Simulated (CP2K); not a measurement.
# Cu3O2 (I4/mmm) in CP2K: relaxation of cell and atoms with LDA

Aim: the relaxation of cell and atoms of Cu3O2 with LDA.

Program: CP2K 2026.2. These are calculated values, not measurements. Logs are shortened: lines on timing, memory, paths and dates and some standing lists are left out, and cuts for length are marked.

## 1. The crystal as given

The structure is tetragonal, space group I4/mmm (No. 139). The conventional cell has a = 4.046 Å, b = 4.046 Å, c = 7.347 Å, α = 90.00°, β = 90.00°, γ = 90.00°. Around Cu (site symmetry 4/mmm) lie 4 O at 2.02 Å. Cu (site symmetry -4m2) has 2 O at 1.84 Å as nearest neighbours. O (site symmetry mmm) is surrounded by 4 Cu at 1.84 to 2.02 Å.

The cell comes from a database or a generator and needn't be the stable form of this composition.

## 2. Relaxation of cell and atoms, LDA

Input file cu3o2_vcrelax.inp:

```
&GLOBAL
  PROJECT cu3o2_vcrelax
  RUN_TYPE CELL_OPT
  PRINT_LEVEL LOW
&END GLOBAL
&FORCE_EVAL
  METHOD QS
  STRESS_TENSOR ANALYTICAL
  &DFT
    BASIS_SET_FILE_NAME BASIS_MOLOPT_UZH
    POTENTIAL_FILE_NAME GTH_POTENTIALS
    &MGRID
      CUTOFF 600
      REL_CUTOFF 60
      NGRIDS 5
    &END MGRID
    &QS
      METHOD GPW
      EPS_DEFAULT 1.0E-9
      EXTRAPOLATION USE_PREV_P
    &END QS
    &KPOINTS
      SCHEME MONKHORST-PACK 7 7 7
      GAMMA_CENTERED T
    &END KPOINTS
    &SCF
      SCF_GUESS ATOMIC
      EPS_SCF 1.0E-6
      MAX_SCF 100
      ADDED_MOS 25
      CHOLESKY OFF
      EPS_EIGVAL 1.0E-7
      &DIAGONALIZATION ON
        ALGORITHM STANDARD
      &END DIAGONALIZATION
      &MIXING ON
        METHOD BROYDEN_MIXING
        ALPHA 0.4
        BETA 1.5
        NBUFFER 8
      &END MIXING
      &SMEAR ON
        METHOD FERMI_DIRAC
        ELECTRONIC_TEMPERATURE [K] 580.226
      &END SMEAR
    &END SCF
    &XC
      &XC_FUNCTIONAL
        &LDA_X
        &END LDA_X
        &LDA_C_PW
        &END LDA_C_PW
      &END XC_FUNCTIONAL
    &END XC
    &PRINT
      &KPOINTS ON
      &END KPOINTS
      &MULLIKEN ON
        &EACH
          CELL_OPT 0
        &END EACH
        ADD_LAST NUMERIC
      &END MULLIKEN
      &MO ON
        ENERGIES T
        OCCUPATION_NUMBERS T
        &EACH
          QS_SCF 0
          CELL_OPT 0
        &END EACH
        ADD_LAST NUMERIC
      &END MO
    &END PRINT
  &END DFT
  &SUBSYS
    &CELL
      ABC 4.6562188745 4.6562188745 4.6562188745
      ALPHA_BETA_GAMMA 128.4970000401 128.4970000400 75.8212795842
      PERIODIC XYZ
    &END CELL
    &COORD
      SCALED
      Cu  0.0000000000 0.0000000000 0.0000000000
      Cu  0.7500000000 0.2500000000 0.5000000000
      Cu  0.2500000000 0.7500000000 0.5000000000
      O   0.5000000000 0.0000000000 0.5000000000
      O   0.0000000000 0.5000000000 0.5000000000
    &END COORD
    &KIND Cu
      BASIS_SET TZVP-MOLOPT-PBE-GTH-q11
      POTENTIAL GTH-PADE-q11
    &END KIND
    &KIND O
      BASIS_SET TZVP-MOLOPT-PBE-GTH-q6
      POTENTIAL GTH-PADE-q6
    &END KIND
    &PRINT
      &ATOMIC_COORDINATES ON
      &END ATOMIC_COORDINATES
      &CELL ON
      &END CELL
    &END PRINT
  &END SUBSYS
  &PRINT
    &FORCES ON
    &END FORCES
    &STRESS_TENSOR ON
    &END STRESS_TENSOR
  &END PRINT
&END FORCE_EVAL
&MOTION
  &CELL_OPT
    OPTIMIZER BFGS
    MAX_ITER 40
    MAX_FORCE [eV*angstrom^-1] 0.05
    RMS_FORCE [eV*angstrom^-1] 0.05
    MAX_DR 1.0E-2
    RMS_DR 1.0E-2
    EXTERNAL_PRESSURE [bar] 0.0
    PRESSURE_TOLERANCE [bar] 200
    KEEP_SPACE_GROUP T
  &END CELL_OPT
  &PRINT
    &TRAJECTORY ON
    &END TRAJECTORY
    &CELL ON
    &END CELL
    &FORCES ON
    &END FORCES
    &STRESS ON
    &END STRESS
    &RESTART OFF
    &END RESTART
    &RESTART_HISTORY OFF
    &END RESTART_HISTORY
  &END PRINT
&END MOTION
```

Potentials or basis: GTH_POTENTIALS Cu GTH-PADE-q11, O GTH-PADE-q6; TZVP-MOLOPT-PBE-GTH basis.

On the command line:

```sh
> OMP_NUM_THREADS=1 mpirun -n 3 cp2k.psmp -i cu3o2_vcrelax.inp -o cu3o2_vcrelax.out
```

cu3o2_vcrelax.out:

```text

 CP2K| version string:                                       CP2K version 2026.2
 CP2K| Input file name                                         cu3o2_vcrelax.inp

 GLOBAL| Force Environment number                                              1
 GLOBAL| Basis set file name                                    BASIS_MOLOPT_UZH
 GLOBAL| Potential file name                                      GTH_POTENTIALS
 GLOBAL| MM Potential file name                                     MM_POTENTIAL
 GLOBAL| Coordinate file name                                      __STD_INPUT__
 GLOBAL| Method name                                                        CP2K
 GLOBAL| Project name                                              cu3o2_vcrelax
 GLOBAL| Run type                                                       CELL_OPT
 GLOBAL| FFT library                                                       FFTW3
 GLOBAL| Diagonalization library                                       ScaLAPACK
 GLOBAL| Cholesky decomposition library                                ScaLAPACK
 GLOBAL| DGEMM library                                                      BLAS
 GLOBAL| Direct generalized diagonalization requested                          F
 GLOBAL| Matrix multiplication library                                 ScaLAPACK
 GLOBAL| Global print level                                                  LOW
 GLOBAL| Total number of message passing processes                             3
 GLOBAL| Number of threads for this process                                    1
 GLOBAL| CPU model name                                                  UNKNOWN

 CELL| Volume [angstrom^3]:                                            60.136466
 CELL| Vector a [angstrom]:       4.656     0.000     0.000   |a| =     4.656219
 CELL| Vector b [angstrom]:       1.141     4.514     0.000   |b| =     4.656219
 CELL| Vector c [angstrom]:      -2.898    -2.257     2.861   |c| =     4.656219
 CELL| Angle (b,c), alpha [degree]:                                   128.497000
 CELL| Angle (a,c), beta  [degree]:                                   128.497000
 CELL| Angle (a,b), gamma [degree]:                                    75.821280
 CELL| Numerically orthorhombic:                                              NO
 CELL| Periodicity                                                           XYZ

 CELL_REF| Volume [angstrom^3]:                                        60.136466
 CELL_REF| Vector a [angstrom     4.656     0.000     0.000   |a| =     4.656219
 CELL_REF| Vector b [angstrom     1.141     4.514     0.000   |b| =     4.656219
 CELL_REF| Vector c [angstrom    -2.898    -2.257     2.861   |c| =     4.656219
 CELL_REF| Angle (b,c), alpha [degree]:                               128.497000
 CELL_REF| Angle (a,c), beta  [degree]:                               128.497000
 CELL_REF| Angle (a,b), gamma [degree]:                                75.821280
 CELL_REF| Numerically orthorhombic:                                          NO
 CELL_REF| Periodicity                                                       XYZ
[... 10 lines left out ...]

  Total number of            - Atomic kinds:                                   2
                             - Atoms:                                          5
                             - Shell sets:                                     5
                             - Shells:                                        44
                             - Primitive Cartesian functions:                 28
                             - Cartesian basis functions:                    156
                             - Spherical basis functions:                    136

  Maximum angular momentum of- Orbital basis functions:                        3
                             - Local part of the GTH pseudopotential:          2
                             - Non-local part of the GTH pseudopotential:      4

 MODULE QUICKSTEP: ATOMIC COORDINATES IN ANGSTROM

   Atom Kind Element         X             Y             Z       Z(eff)     Mass
      1    1 Cu   29      0.000000      0.000000      0.000000  11.0000  63.5460
      2    1 Cu   29      2.328109     -0.000000      1.430464  11.0000  63.5460
      3    1 Cu   29      0.570264      2.257187      1.430464  11.0000  63.5460
      4    2 O     8      0.878923     -1.128593      1.430464   6.0000  15.9994
      5    2 O     8     -0.878923      1.128593      1.430464   6.0000  15.9994

 SCF PARAMETERS         Density guess:                                    ATOMIC
                        --------------------------------------------------------
                        max_scf:                                             100
[... 7 lines left out ...]
                        --------------------------------------------------------
                        level_shift [a.u.]:                             0.000000
                        added MOs                                        25    0
                        --------------------------------------------------------
                        Mixing method:                            BROYDEN_MIXING
[... 323 lines left out ...]
 OPT| Maximum gradient is converged                                           NO
 OPT|
 OPT| RMS gradient                                                  0.0057936465
 OPT| Convergence limit for RMS gradient                            0.0009723453
 OPT| RMS gradient is converged                                               NO
 OPT|
 OPT| Pressure deviation [bar]                                 -81930.9594165462
 OPT| Pressure tolerance [bar]                                    200.0000000000
 OPT| Pressure is converged                                                   NO
 OPT| **************************************************************************
[... 107 lines left out ...]
 OPT| Total energy [hartree]                                     -176.2317465663
 OPT| Internal pressure [bar]                                   18080.8273607214
 OPT| Effective energy change [hartree]                            -0.0032416390
 OPT| Predicted energy change [hartree]                            -0.0038970911
 OPT| Scaling factor                                                0.0000000000
 OPT| Step size                                                     0.2035761255
 OPT| Trust radius                                                  0.4724315332
 OPT| Decrease in energy                                                     YES
 OPT|
 OPT| Maximum step size                                             0.2035761255
 OPT| Convergence limit for maximum step size                       0.0100000000
 OPT| Maximum step size is converged                                          NO
 OPT|
 OPT| RMS step size                                                 0.0640618190
 OPT| Convergence limit for RMS step size                           0.0100000000
 OPT| RMS step size is converged                                              NO
 OPT|
 OPT| Maximum gradient                                              0.0035189857
 OPT| Convergence limit for maximum gradient                        0.0009723453
 OPT| Maximum gradient is converged                                           NO
 OPT|
 OPT| RMS gradient                                                  0.0011984587
 OPT| Convergence limit for RMS gradient                            0.0009723453
 OPT| RMS gradient is converged                                               NO
 OPT|
 OPT| Pressure deviation [bar]                                  18080.8273607214
 OPT| Pressure tolerance [bar]                                    200.0000000000
 OPT| Pressure is converged                                                   NO
 OPT| **************************************************************************
[... 5 lines left out ...]
 CELL| Volume [angstrom^3]:                                            56.093263
 CELL| Vector a [angstrom]:       4.581     0.000     0.000   |a| =     4.581370
 CELL| Vector b [angstrom]:       1.129     4.440     0.000   |b| =     4.581378
 CELL| Vector c [angstrom]:      -2.898    -2.257     2.758   |c| =     4.593305
 CELL| Angle (b,c), alpha [degree]:                                   129.179289
 CELL| Angle (a,c), beta  [degree]:                                   129.121659
 CELL| Angle (a,b), gamma [degree]:                                    75.730039
 CELL| Numerically orthorhombic:                                              NO
 CELL| Periodicity                                                           XYZ

 *** WARNING in qs_wf_history_methods.F:805 :: Change in cell ***
 *** neighborlist: might affect quality of initial guess      ***

 *** WARNING in qs_wf_history_methods.F:805 :: Change in cell ***
 *** neighborlist: might affect quality of initial guess      ***

 [... this warning repeats ...]

 Extrapolation method: previous_p

 Number of electrons:                                                         45
 Number of occupied orbitals:                                                 23
 Number of molecular orbitals:                                                48
[... 926 lines left out ...]
 OPT|
 OPT| RMS step size                                                 0.0001930749
 OPT| Convergence limit for RMS step size                           0.0100000000
 OPT| RMS step size is converged                                             YES
 OPT|
 OPT| Maximum gradient                                              0.0000028928
 OPT| Convergence limit for maximum gradient                        0.0009723453
 OPT| Maximum gradient is converged                                          YES
 OPT|
 OPT| RMS gradient                                                  0.0000010097
 OPT| Convergence limit for RMS gradient                            0.0009723453
 OPT| RMS gradient is converged                                              YES
 OPT|
 OPT| Pressure deviation [bar]                                    -13.2242965452
 OPT| Pressure tolerance [bar]                                    200.0000000000
 OPT| Pressure is converged                                                  YES
 OPT| **************************************************************************

 *******************************************************************************
 ***                    GEOMETRY OPTIMIZATION COMPLETED                      ***
 *******************************************************************************

 write_final_structure: Optimization converged, writing XYZ file gladly:
  cu3o2_vcrelax-FINAL-1_9.xyz

 write_final_structure: Optimization converged, writing CIF file gladly:
  cu3o2_vcrelax-FINAL-1_9.cif

 write_final_structure: Done!

                    Reevaluating energy at the minimum

 CELL| Volume [angstrom^3]:                                            55.875399
 CELL| Vector a [angstrom]:       4.591     0.000     0.000   |a| =     4.591397
 CELL| Vector b [angstrom]:       1.152     4.445     0.000   |b| =     4.591456
 CELL| Vector c [angstrom]:      -2.898    -2.257     2.738   |c| =     4.581288
 CELL| Angle (b,c), alpha [degree]:                                   129.458921
 CELL| Angle (a,c), beta  [degree]:                                   129.239778
 CELL| Angle (a,b), gamma [degree]:                                    75.475234
 CELL| Numerically orthorhombic:                                              NO
 CELL| Periodicity                                                           XYZ
[... 785 lines left out ...]
 MO|     47               1.384511              37.674470               0.000000
 MO|     48               1.405418              38.243374               0.000000
 MO| Sum:                                                              45.999918
 MO| E(Fermi):            0.163426 a.u.          4.447042 eV

 [... the levels of further k-points ...]

 !-----------------------------------------------------------------------------!
                     Mulliken Population Analysis

 #  Atom  Element  Kind  Atomic population                           Net charge
       1     Cu       1         10.610232                              0.389768
       2     Cu       1         10.646003                              0.353997
       3     Cu       1         10.646083                              0.353917
       4     O        2          6.552125                             -0.552125
       5     O        2          6.545558                             -0.545558
 # Total charge                             45.000000                  0.000000

 !-----------------------------------------------------------------------------!

 ENERGY| Total FORCE_EVAL ( QS ) energy [hartree]           -176.231915478814045
```

It took 19 min on 3 MPI ranks of Arm Neoverse V1, shared host.

What came out:

- Free energy: -4795.5143 eV
- Energy gained by relaxing: 23.0 meV/atom
- Ionic steps: 11
- Pressure after relaxing: 0.0 GPa
- Largest force after relaxing: 0.035 eV/Å
- Band gap on the k mesh: none (metal or under the smearing width)
- Mulliken charges: Cu +0.39, +0.35; O -0.55 e

Forces on the atoms (eV/Å):
```
Cu   0.000  0.000  0.000
Cu   0.001 -0.035 -0.001
Cu  -0.001  0.035  0.001
O    0.000  0.000  0.000
O    0.000  0.000  0.000
```

Stress tensor (GPa, compression positive):
```
-0.43  0.54  0.14
 0.54 -0.71  0.38
 0.14  0.38  1.06
```

The path:
| step | energy change (eV) | largest force (eV/Å) | volume (Å³) |
| --- | --- | --- | --- |
| 1 | 0.0000 | 0.0001 | 60.14 |
| 2 | -0.0221 | 0.0026 | 59.71 |
| 3 | -0.1103 | 0.0463 | 55.49 |
| 4 | -0.1143 | 0.0373 | 56.09 |
| 5 | -0.1144 | 0.0376 | 56.04 |
| 6 | -0.1146 | 0.0377 | 55.82 |
| 7 | -0.1147 | 0.0366 | 55.76 |
| 8 | -0.1147 | 0.0352 | 55.82 |
| 9 | -0.1149 | 0.0347 | 55.87 |
| 10 | -0.1149 | 0.0346 | 55.88 |
| 11 | -0.1149 | 0.0346 | 55.88 |

Levels at points of the mesh, in eV from the Fermi level:
```csv
k point,band 19,band 20,band 21,band 22,band 23,band 24,band 25,band 26
"(0.00, 0.00, 0.00)",-1.68,-1.44,-1.03,-0.97,0.48,0.50,5.16,5.38
```

Caveat: Mulliken charges move with the basis; more than 0.5 GPa of stress was left at the end, so the final cell isn't listed; the basis of atomic orbitals isn't converged, which shifts pressures, moduli and gaps; an odd number of electrons without spin polarisation forces a metal; a magnetic or distorted state may lie lower; the run has no spin polarisation; semilocal functionals often make such compounds metallic where correlation or magnetic order opens a gap, which also shifts bond lengths. With open d or f shells a metallic result of LDA can be an artefact of self-interaction; +U or a hybrid may open a gap.
